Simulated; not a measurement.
# Mo3WSe8: further runs on a relaxed guess, part 3 of 4

Aim: for this structure of Mo3WSe8, get its elastic tensor, locate the band edges and the effective masses and repeat the electronic structure at other levels of theory.

DFT PBE, scalar-relativistic, plane waves, PAW.

**6. The same geometry with LDA**

Input file input.yaml:

```yaml
crystal:
  lattice:
    - [3.3207005908, 0.0, 0.0]
    - [-1.6603502954, 2.87581107, 0.0]
    - [0.0, 0.0, 30.3338548926]
  atoms:
    - { symbol: Mo, position: [0.6666666667, 0.3333333333, 0.5] }
    - { symbol: Mo, position: [0.3333333333, 0.6666666667, 0.7495456304] }
    - { symbol: Mo, position: [0.3333333333, 0.6666666667, 0.2504543696] }
    - { symbol: W, position: [0.6666666667, 0.3333333333, 0.0] }
    - { symbol: Se, position: [0.3333333333, 0.6666666667, 0.055324501] }
    - { symbol: Se, position: [0.3333333333, 0.6666666667, 0.5550128133] }
    - { symbol: Se, position: [0.6666666667, 0.3333333333, 0.8045579365] }
    - { symbol: Se, position: [0.6666666667, 0.3333333333, 0.305467181] }
    - { symbol: Se, position: [0.3333333333, 0.6666666667, 0.944675499] }
    - { symbol: Se, position: [0.3333333333, 0.6666666667, 0.4449871867] }
    - { symbol: Se, position: [0.6666666667, 0.3333333333, 0.694532819] }
    - { symbol: Se, position: [0.6666666667, 0.3333333333, 0.1954420635] }
basis:
  ecutwfc: 420
kpoints:
  mp_grid: { grid: [12, 12, 1] }
  band_path:
    path:
      - [[0.0, 0.0, 0.0], [0.5, 0.0, 0.0], [0.33333333, 0.33333333, 0.0], [0.0, 0.0, 0.0], [0.0, 0.0, 0.5], [0.5, 0.0, 0.5], [0.33333333, 0.33333333, 0.5], [0.0, 0.0, 0.5]]
      - [[0.5, 0.0, 0.5], [0.5, 0.0, 0.0]]
      - [[0.33333333, 0.33333333, 0.5], [0.33333333, 0.33333333, 0.0]]
    npoints: 10
hamiltonian:
  xc: lda
scf:
  occupations: { method: gaussian, width: 0.02 }
  n_extra_bands: 30
output:
  forces: true
  stress: true
  eigenvalues: true
  populations: true
  dos: { projected: true, de: 0.02, nscf_kmesh: { grid: [18, 18, 2] } }
  bader: false
  write_density: true
  write_potential: true
  elf: true
  volumetric_format: npy
```

On the command line:

```bash
> dft run input.yaml --threads 4 --pin off --max-ram 8192MiB --backend cpu --events-out ev --progress --plain --runs-dir out
```

What it wrote:

```text
Warning: RAYON_NUM_THREADS=4 ignored (pool sized by the plan → 4); use --threads N
scf.n_extra_bands = 30 over 92 filled bands (N_el = 184.0): the run solves 122 bands
[... 5 set-up lines as earlier in the session ...]
Functional definition: SPW92
  exchange = slater_x
  correlation = pw_c
Crystal: 12 atoms, lattice volume = 289.679 Å³
Basis set: ecut = 420 eV, 5777 PW (Γ)
Bands: 122, of which v1, the nominal top of the filled ones, is band 92 counted from 1 (91 counted from 0)
[... 2 set-up lines as earlier in the session ...]
k-points: 19 of 144 (time reversal used)
[... 4 set-up lines as earlier in the session ...]
PAW frozen core: Mo, regenerated for the run's functional, and the local potential with it (the file was generated under x = pbe(κ = 0.804, μ = 0.2195149727645171), c = pbe(β = 0.06672455060314922))
PAW frozen core: W, regenerated for the run's functional, and the local potential with it (the file was generated under x = pbe(κ = 0.804, μ = 0.2195149727645171), c = pbe(β = 0.06672455060314922))
PAW frozen core: Se, regenerated for the run's functional, and the local potential with it (the file was generated under x = pbe(κ = 0.804, μ = 0.2195149727645171), c = pbe(β = 0.06672455060314922))
[... 5 set-up lines as earlier in the session ...]
Functional: x = slater, c = lda
SCF iter   1: F=—  HF=-67732.254518 eV  |F-HF|=—  |Δ(HF+E_count)|=         —  Δρ=6.66e-3  dr2=9.93e-2  ethr=1.77e-3  ⟨swp⟩=6.2  Hψ=8838  notcnv=0  defer=90
preconditioner: auto → Resta (q_TF=auto, 2.530 Å⁻¹)  ε∞=4.4  [insulator: Δε(μ)=1.369 eV  Ē_g=10.049 eV  σ=0.020 eV  W_gap=1.00  n_scr=102 (ndim 8)  ℏωp=18.5 eV  f_vac=0.205  D(μ)=0.00/eV (n_scr^D=0)  ε∞_Penn≈4.4]
SCF iter   2: F=—  HF=-67732.247209 eV  |F-HF|=—  |Δ(HF+E_count)|=   7.31e-3  Δρ=3.63e-3  dr2=2.36e-2  ethr=5.39e-5  ⟨swp⟩=2.2  Hψ=3182  notcnv=0  defer=435
SCF iter   3: F=—  HF=-67732.246113 eV  |F-HF|=—  |Δ(HF+E_count)|=   1.10e-3  Δρ=1.84e-3  dr2=7.81e-3  ethr=1.28e-5  ⟨swp⟩=2.1  Hψ=2704  notcnv=0  defer=435
SCF iter   4: F=—  HF=-67732.245745 eV  |F-HF|=—  |Δ(HF+E_count)|=   3.68e-4  Δρ=4.60e-4  dr2=1.47e-3  ethr=4.24e-6  ⟨swp⟩=2.1  Hψ=2574  notcnv=0  defer=435
SCF iter   5: F=—  HF=-67732.245559 eV  |F-HF|=—  |Δ(HF+E_count)|=   1.86e-4  Δρ=1.72e-4  dr2=3.15e-4  ethr=8.00e-7  ⟨swp⟩=2.0  Hψ=2343  notcnv=0  defer=435
SCF iter   6: F=—  HF=-67732.245481 eV  |F-HF|=—  |Δ(HF+E_count)|=   7.76e-5  Δρ=5.94e-5  dr2=5.75e-5  ethr=1.71e-7  ⟨swp⟩=2.0  Hψ=2524  notcnv=0  defer=435
SCF iter   7: F=—  HF=-67732.245427 eV  |F-HF|=—  |Δ(HF+E_count)|=   5.47e-5  Δρ=2.85e-5  dr2=1.06e-5  ethr=3.13e-8  ⟨swp⟩=2.0  Hψ=3657  notcnv=0  defer=435
SCF iter   8: F=—  HF=-67732.245423 eV  |F-HF|=—  |Δ(HF+E_count)|=   3.70e-6  Δρ=1.43e-5  dr2=3.87e-6  ethr=5.74e-9  ⟨swp⟩=2.0  Hψ=2497  notcnv=0  defer=435
SCF iter   9: F=—  HF=-67732.245423 eV  |F-HF|=—  |Δ(HF+E_count)|=   2.53e-7  Δρ=8.09e-6  dr2=1.15e-6  ethr=2.10e-9  ⟨swp⟩=2.0  Hψ=2351  notcnv=0  defer=435
SCF iter  10: F=—  HF=-67732.245423 eV  |F-HF|=—  |Δ(HF+E_count)|=   6.87e-8  Δρ=2.93e-6  dr2=1.02e-7  ethr=6.26e-10  ⟨swp⟩=2.0  Hψ=2183  notcnv=0  defer=435
SCF iter  11: F=-67732.245423 eV  HF=-67732.245423 eV  |F-HF|=3.09e-9  |Δ(HF+E_count)|=   4.51e-9  Δρ=8.57e-7  dr2=6.03e-9  ethr=5.43e-11  ⟨swp⟩=14.9  Hψ=16192  notcnv=0
SCF 1 converged in 11 iterations: F = -67732.245423 eV  dr2 = 6.03e-9
NSCF: frozen V_eff on 93 k-points
NSCF: frozen V_eff on 74 k-points
SCF converged after 11 iterations
Free energy (F): -67732.245423 eV
Harris-Foulkes:  -67732.245423 eV  (|F-HF|=3.09e-9)
Internal energy: -67732.245423 eV  (E = F + TS)
E sigma→0 (E₀):  -67732.245423 eV
Fermi energy:    9.799581 eV
--- Per-component energies (eV) ---
  E_band       = -3866.164607
  E_kinetic    = 2725.784405
  E_local      = -31017.415006  (includes V_loc(G=0)·N_el)
  E_nonlocal   = -4259.887765
  E_hartree    = 14633.124384
  E_xc         = -1640.969034
  E_vxc        = -1712.767735  (∫ρ·V_xc dr)
  E_paw        = -32195.382606  (= ΣΔE_a)
  E_vpaw       = 1131.878314  (= ΣTr[D̂ρ^β])
  E_aug_tail   = -0.004743  (compensation charges beyond the density's cutoff)
  E_ewald      = -15996.935557
  E_core_change = 19.440500  (= ΣΔE_core)
  E_smearing   = -0.000000  (= −TS)
  E_closure    = -0.000000  (closes the sum)
  Σ components = -67732.245423   (vs F -67732.245423, Δ=0.00e0)
--- Forces (eV/Å), atoms counted from 1 ---
  atom   1  Mo    -0.00000000     0.00000000     0.00000000
  atom   2  Mo     0.00000000    -0.00000000    -0.00001743
  atom   3  Mo    -0.00000000     0.00000000     0.00001743
  atom   4  W      0.00000000    -0.00000000     0.00000000
  atom   5  Se     0.00000000     0.00000000    -0.64755234
  atom   6  Se     0.00000000     0.00000000    -0.59928003
  atom   7  Se     0.00000000    -0.00000000    -0.60089690
  atom   8  Se     0.00000000    -0.00000000    -0.59924285
  atom   9  Se     0.00000000     0.00000000     0.64755234
  atom  10  Se     0.00000000     0.00000000     0.59928003
  atom  11  Se     0.00000000    -0.00000000     0.59924285
  atom  12  Se     0.00000000    -0.00000000     0.60089690
  max |Σ_I F_I| component: 3.33e-16 eV/Å
--- Stress (GPa, compression-positive) ---
       -5.953663       0.000000       0.000000
        0.000000      -5.953663       0.000000
        0.000000       0.000000      -5.497466
  P = ⅓ Tr σ = -5.8016 GPa (-58.016 kbar)
--- Band table (eV; the first three rows and the last of 19) ---
  k-point 0: bands = ["-64.7798", "-51.7087", "-51.7087", "-51.7087", "-38.5141", "-38.5141", "-38.5140", "-38.5140", "-38.5140", "-38.5140", "-38.5138", "-38.5138", "-38.5137", "-38.5137", "-38.5137", "-38.5137", "-38.4769", "-38.4769", "-38.4768", "-38.4768", "-38.4768", "-38.4768", "-38.4760", "-38.4760", "-38.4759", "-38.4759", "-38.4759", "-38.4759", "-38.4623", "-38.4622", "-38.4622", "-38.4602", "-38.4602", "-38.4602", "-38.4506", "-38.4506", "-38.4501", "-38.4501", "-38.4212", "-38.4212", "-38.4202", "-38.4202", "-38.4092", "-38.4072", "-29.0275", "-28.9109", "-28.9109", "-25.9091", "-25.9091", "-25.9091", "-25.7349", "-25.7349", "-25.7349", "-25.7349", "-25.7348", "-25.7348", "-5.4935", "-5.2077", "-5.1968", "-5.1850", "-4.2781", "-4.2195", "-4.2037", "-4.1841", "3.0842", "3.5335", "3.6145", "3.7230", "6.7148", "6.8601", "6.8601", "6.8605", "6.8605", "6.8610", "6.8610", "6.8723", "6.8723", "7.0746", "7.1201", "7.5957", "7.8332", "7.8332", "7.8345", "7.8345", "7.8358", "7.8358", "7.9719", "7.9719", "8.5286", "8.8064", "8.8657", "9.0361", "11.8022", "11.8022", "11.8045", "11.8045", "11.8071", "11.8071", "12.0337", "12.0337", "12.0407", "12.0407", "12.0482", "12.0482", "12.0877", "12.0877", "12.2556", "12.2556", "13.5446", "14.0153", "14.1944", "14.6813", "15.5662", "15.7739", "15.7902", "15.8863", "17.2446", "17.3350", "17.3705", "17.4456", "19.8082", "19.8082"]
  k-point 1: bands = ["-64.7792", "-51.7073", "-51.7073", "-51.7072", "-38.5140", "-38.5140", "-38.5140", "-38.5138", "-38.5138", "-38.5138", "-38.5138", "-38.5137", "-38.5137", "-38.5135", "-38.5135", "-38.5135", "-38.4769", "-38.4769", "-38.4769", "-38.4769", "-38.4768", "-38.4768", "-38.4761", "-38.4760", "-38.4760", "-38.4760", "-38.4759", "-38.4759", "-38.4622", "-38.4621", "-38.4621", "-38.4601", "-38.4600", "-38.4600", "-38.4506", "-38.4503", "-38.4502", "-38.4499", "-38.4213", "-38.4213", "-38.4203", "-38.4202", "-38.4091", "-38.4070", "-29.0246", "-28.9253", "-28.9143", "-25.9055", "-25.9055", "-25.9055", "-25.7514", "-25.7514", "-25.7514", "-25.7386", "-25.7386", "-25.7386", "-5.3935", "-5.1158", "-5.1051", "-5.0934", "-4.2277", "-4.1691", "-4.1537", "-4.1347", "3.2150", "3.6493", "3.7296", "3.8383", "6.5403", "6.5640", "6.6159", "6.6166", "6.6177", "6.8246", "6.8445", "6.9533", "6.9540", "6.9547", "6.9707", "7.1181", "7.6801", "7.6816", "7.6832", "7.8010", "7.9045", "7.9633", "7.9885", "8.1677", "8.5297", "8.7743", "8.8278", "8.9684", "11.5123", "11.5180", "11.5411", "11.5672", "11.6381", "11.6801", "11.8507", "11.8512", "11.8908", "11.8992", "11.9083", "11.9428", "11.9479", "11.9524", "12.1253", "12.2630", "14.0815", "14.4826", "14.6395", "15.1909", "15.7221", "16.0229", "16.0489", "16.1572", "17.8323", "17.9088", "17.9400", "18.0023", "18.9747", "19.2045"]
  k-point 2: bands = ["-64.7775", "-51.7034", "-51.7034", "-51.7034", "-38.5139", "-38.5139", "-38.5139", "-38.5138", "-38.5138", "-38.5138", "-38.5131", "-38.5131", "-38.5130", "-38.5128", "-38.5128", "-38.5128", "-38.4770", "-38.4770", "-38.4770", "-38.4769", "-38.4769", "-38.4769", "-38.4765", "-38.4764", "-38.4764", "-38.4761", "-38.4760", "-38.4760", "-38.4619", "-38.4618", "-38.4618", "-38.4597", "-38.4597", "-38.4597", "-38.4504", "-38.4503", "-38.4496", "-38.4492", "-38.4214", "-38.4214", "-38.4207", "-38.4203", "-38.4087", "-38.4067", "-29.0166", "-28.9642", "-28.9234", "-25.8958", "-25.8958", "-25.8958", "-25.7963", "-25.7963", "-25.7963", "-25.7489", "-25.7489", "-25.7489", "-5.1071", "-4.8532", "-4.8428", "-4.8315", "-4.0838", "-4.0252", "-4.0109", "-3.9937", "3.5783", "3.9601", "4.0368", "4.1449", "5.8214", "6.0128", "6.0151", "6.0193", "6.1277", "6.3071", "6.3164", "6.4645", "7.2142", "7.2156", "7.2170", "7.2433", "7.3158", "7.3180", "7.3200", "7.4002", "7.8047", "7.9195", "7.9530", "8.1690", "8.4524", "8.5823", "8.6174", "8.7125", "10.8721", "10.9972", "11.0525", "11.2007", "11.2767", "11.3523", "11.4122", "11.5553", "11.5662", "11.5770", "11.6822", "11.8278", "12.2584", "12.2683", "12.2774", "12.6577", "14.7540", "15.1303", "15.2467", "16.0269", "16.1319", "16.7246", "16.7824", "16.9358", "18.1696", "18.4338", "18.4627", "18.5291", "18.5390", "18.6141"]
  k-point 18: bands = ["-64.7697", "-51.6850", "-51.6850", "-51.6849", "-38.5122", "-38.5122", "-38.5122", "-38.5115", "-38.5115", "-38.5115", "-38.5114", "-38.5114", "-38.5114", "-38.5113", "-38.5112", "-38.5112", "-38.4783", "-38.4782", "-38.4782", "-38.4776", "-38.4775", "-38.4775", "-38.4770", "-38.4769", "-38.4769", "-38.4765", "-38.4764", "-38.4764", "-38.4603", "-38.4603", "-38.4603", "-38.4580", "-38.4580", "-38.4580", "-38.4490", "-38.4480", "-38.4478", "-38.4477", "-38.4229", "-38.4221", "-38.4212", "-38.4212", "-38.4072", "-38.4050", "-29.0693", "-29.0454", "-28.9785", "-25.9182", "-25.9182", "-25.9182", "-25.8874", "-25.8874", "-25.8874", "-25.8490", "-25.8490", "-25.8490", "-3.3196", "-3.2402", "-3.2402", "-3.2402", "-3.2005", "-3.1375", "-3.1375", "-3.1375", "3.9226", "4.0098", "4.0187", "4.0284", "4.0290", "4.5170", "4.5175", "4.5179", "4.9293", "5.0519", "5.0667", "5.0829", "5.5247", "5.6252", "5.6316", "5.6363", "5.9810", "6.0797", "6.0885", "6.0950", "6.9018", "6.9040", "6.9100", "6.9108", "8.9626", "8.9764", "8.9900", "9.1886", "10.4229", "10.4230", "10.4231", "10.7236", "11.4264", "11.5319", "11.6192", "11.9933", "12.0051", "12.0090", "12.0116", "12.6029", "13.2382", "13.2508", "13.2582", "13.9470", "14.8963", "15.0941", "15.4605", "15.4935", "15.6524", "15.6922", "15.7485", "15.9385", "17.4200", "17.4624", "17.8104", "17.8471", "18.3849", "18.9760"]
--- Löwdin populations: 12 sites ---
  site symbol       q [e]
     0     Mo     13.7433
     1     Mo     13.7433
     2     Mo     13.7433
     3      W     13.6126
     4     Se     16.0932
     5     Se     16.0443
     6     Se     16.0446
     7     Se     16.0444
     8     Se     16.0932
     9     Se     16.0443
    10     Se     16.0444
    11     Se     16.0446
  spilling = 0.003829 (of n_electrons = 184.000000)
```

Run time: 3.5 min. Hardware: 4 threads of Intel Xeon at 2.50GHz (Skylake/Cascade Lake), shared host; peak memory 2.3 GiB.

Per atom:

```tsv
atom	Löwdin electrons
Mo1	13.74
Mo2	13.74
Mo3	13.74
W4	13.61
Se5	16.09
Se6	16.04
Se7	16.04
Se8	16.04
Se9	16.09
Se10	16.04
Se11	16.04
Se12	16.04
```

The Löwdin counts miss 0.70 of the 184 electrons, which the atomic orbitals do not span, so they are no charges.

bands.tsv at the labelled points (eV, zero at the valence-band top; the bands nearest the gap):

```tsv
point	band 89	band 90	band 91	band 92	band 93	band 94	band 95	band 96
Γ	-0.66	-0.38	-0.32	-0.15	2.61	2.61	2.62	2.62
M	-0.89	-0.87	-0.87	-0.85	1.65	1.66	1.66	2.02
K	-0.23	-0.21	-0.20	0.00	1.23	1.23	1.23	1.54
Γ	-0.66	-0.38	-0.32	-0.15	2.61	2.61	2.62	2.62
A	-0.57	-0.51	-0.25	-0.17	2.61	2.61	2.62	2.62
L	-0.89	-0.88	-0.86	-0.86	1.65	1.66	1.66	2.03
H	-0.23	-0.21	-0.20	0.00	1.23	1.23	1.23	1.54
A	-0.57	-0.51	-0.25	-0.17	2.61	2.61	2.62	2.62
L	-0.89	-0.88	-0.86	-0.86	1.65	1.66	1.66	2.03
M	-0.89	-0.87	-0.87	-0.85	1.65	1.66	1.66	2.02
H	-0.23	-0.21	-0.20	0.00	1.23	1.23	1.23	1.54
K	-0.23	-0.21	-0.20	0.00	1.23	1.23	1.23	1.54
```

Highest filled and lowest empty level along the path:

```
distance (1/Å)  highest filled (eV)  lowest empty (eV)
          0.00                -0.15               2.61
          0.44                -0.64               1.51
          0.87                -0.99               1.67
          1.22                -0.60               1.67
          1.47                -0.28               1.50
          1.72                 0.00               1.23
          2.23                -0.71               1.26
          2.73                -0.29               2.09
          3.01                -0.15               2.61
          3.05                -0.16               2.61
          3.09                -0.17               2.61
          3.53                -0.64               1.54
          3.96                -0.99               1.67
          4.31                -0.60               1.67
          4.56                -0.28               1.50
          4.81                 0.00               1.23
          5.32                -0.71               1.28
          5.82                -0.30               2.09
          6.08                -0.86               1.65
          6.12                -0.86               1.65
          6.17                -0.85               1.65
          6.20                 0.00               1.23
          6.24                 0.00               1.23
          6.28                 0.00               1.23
```

Counts of states by energy window (eV from the valence-band top), total and by projection:

```csv
from,to,total,Mo 4d,W 5d,Se 4p
-6,-5,6.48,1.12,0.51,4.14
-5,-4,8.32,1.70,0.59,5.44
-4,-3,11.95,2.80,0.67,7.56
-3,-2,9.60,2.85,0.88,5.54
-2,-1,11.80,2.73,0.77,7.82
-1,0,7.63,3.67,1.23,2.45
0,1,0.00,0.00,0.00,0.00
1,2,9.01,5.37,0.57,2.59
2,3,13.57,5.12,2.55,4.94
3,4,7.75,2.77,0.78,3.63
4,5,2.05,0.13,0.69,0.78
5,6,3.25,0.08,0.05,0.35
6,7,5.85,0.13,0.05,0.43
```

A further 128 or so states lie below the table's range.

Density in a lattice plane of the grid's cell (edges 3.32 and 30.33 Å, at 0.333 of the third edge), which holds Mo and W and Se.

Ten even steps from '0' (0.02 e/Å³) to '9' (31.22 e/Å³):
```
000000
000000
000000
000191
000000
000191
000000
000000
000000
000121
000000
000000
000000
000191
000000
000191
000000
000000
000000
000111
```
Columns run along the first of these edges and rows up along the second, over one cell in 6 and 20 even steps from the bottom left corner. Atoms in the plane (fractional): Mo at (0.67, 0.50), W at (0.67, 0.00), Se at (0.67, 0.80), Se at (0.67, 0.31), Se at (0.67, 0.69), Se at (0.67, 0.20).

ELF in the same plane.

Ten even steps from ' ' (0.01) to '@' (0.85):
```
######==::==
--++--      
::  --%%@@%%
##::####..##
::==::......
##::####..##
--  --%%@@@@
::++--      
##%%##==::--
::--::%%--%%
##%%##==::--
::++--      
--  --%%@@@@
##::####..##
::==::......
##::####..##
::  --%%@@%%
--++--      
######==::==
::--::##  %%
```
Columns run along the first of these edges and rows up along the second, over one cell in 6 and 20 even steps from the bottom left corner. Atoms in the plane (fractional): Mo at (0.67, 0.50), W at (0.67, 0.00), Se at (0.67, 0.80), Se at (0.67, 0.31), Se at (0.67, 0.69), Se at (0.67, 0.20).

Both are smooth fields of the valence electrons: close to the nuclei they are not physical.

Outside the cores ELF peaks at 0.89 beside Se, off the lines to its neighbours, 0.9 Å from Se; 0.80 on the Se–W line, 0.8 Å from Se; 0.79 on the Se–Mo line, 0.8 Å from Se.

**7. Changing settings: ecutwfc 18.4 Ry, ecutrho_ratio 8**

Edit input.yaml of step 6 so:

```diff
@@ -19,11 +19,6 @@
 basis:
-  ecutwfc: 420
+  ecutwfc: "18.4 Ry"
+  ecutrho_ratio: 8
 kpoints:
   mp_grid: { grid: [12, 12, 1] }
-  band_path:
-    path:
-      - [[0.0, 0.0, 0.0], [0.5, 0.0, 0.0], [0.33333333, 0.33333333, 0.0], [0.0, 0.0, 0.0], [0.0, 0.0, 0.5], [0.5, 0.0, 0.5], [0.33333333, 0.33333333, 0.5], [0.0, 0.0, 0.5]]
-      - [[0.5, 0.0, 0.5], [0.5, 0.0, 0.0]]
-      - [[0.33333333, 0.33333333, 0.5], [0.33333333, 0.33333333, 0.0]]
-    npoints: 10
 hamiltonian:
@@ -32,13 +27,5 @@
   occupations: { method: gaussian, width: 0.02 }
-  n_extra_bands: 30
 output:
   forces: true
+  eigenvalues: true
   stress: true
-  eigenvalues: true
-  populations: true
-  dos: { projected: true, de: 0.02, nscf_kmesh: { grid: [18, 18, 2] } }
-  bader: false
-  write_density: true
-  write_potential: true
-  elf: true
-  volumetric_format: npy
```

On the command line:

```bash
> dft run input.yaml --threads 4 --pin off --max-ram 8192MiB --backend cpu --events-out ev --progress --plain --runs-dir out
```

What it wrote, shortened:

```text
Warning: basis.ecutwfc = 250.34475346308957 eV is below the records' recommended 420 eV, and the density's cutoff is lower with it unless basis.ecutrho_ratio is high enough to keep the records' density cutoff: compare with a run at a higher cutoff
Warning: RAYON_NUM_THREADS=4 ignored (pool sized by the plan → 4); use --threads N
[...]
[... 3 set-up lines as earlier in the session ...]
[...]
  atom   2  Mo     0.00000000    -0.00000000     0.00013568
  atom   3  Mo     0.00000000     0.00000000    -0.00013568
  atom   4  W      0.00000000    -0.00000000     0.00000000
  atom   5  Se     0.00000000     0.00000000    -0.68981906
  atom   6  Se     0.00000000     0.00000000    -0.65842994
  atom   7  Se    -0.00000000    -0.00000000    -0.66171033
  atom   8  Se    -0.00000000    -0.00000000    -0.65808841
[...]
--- Stress (GPa, compression-positive) ---
       -6.122763      -0.000000       0.000000
       -0.000000      -6.122763       0.000000
        0.000000       0.000000      -5.866200
  P = ⅓ Tr σ = -6.0372 GPa (-60.372 kbar)
--- Band table (eV; the first three rows and the last of 19) ---
[...]
```

Run time: 15 s. Hardware: 4 threads of Intel Xeon at 2.50GHz (Skylake/Cascade Lake), shared host; peak memory 0.79 GiB.

```tsv
run	ending	energy change	pressure (GPa)	gap (eV)	force (eV/Å)	cycles	time
step 6	converged	0	-5.8	1.22	0.65	11	3.5 min
variant	converged	+440.5 meV/atom	-6.0	1.23	0.69	11	15 s
```

Changing the cutoff moves the energy by +440.5 meV/atom, and the largest force goes from 0.65 to 0.69 eV/Å. The lower cutoff gives the higher energy: the smaller basis describes the state less well. The log warns that the cutoff is under what these potentials recommend, so the shift is basis error. These settings are too coarse to quote as the system's properties.

**8. The levels side by side**

```tsv
level	gap (eV)	pressure (GPa)	CPU time	against the first
PBE	1.22	0.0	14 min	× 1
LDA	1.22	-5.8	14 min	× 1
```

All at the geometry relaxed with the first.

[end of part 3 of 4]
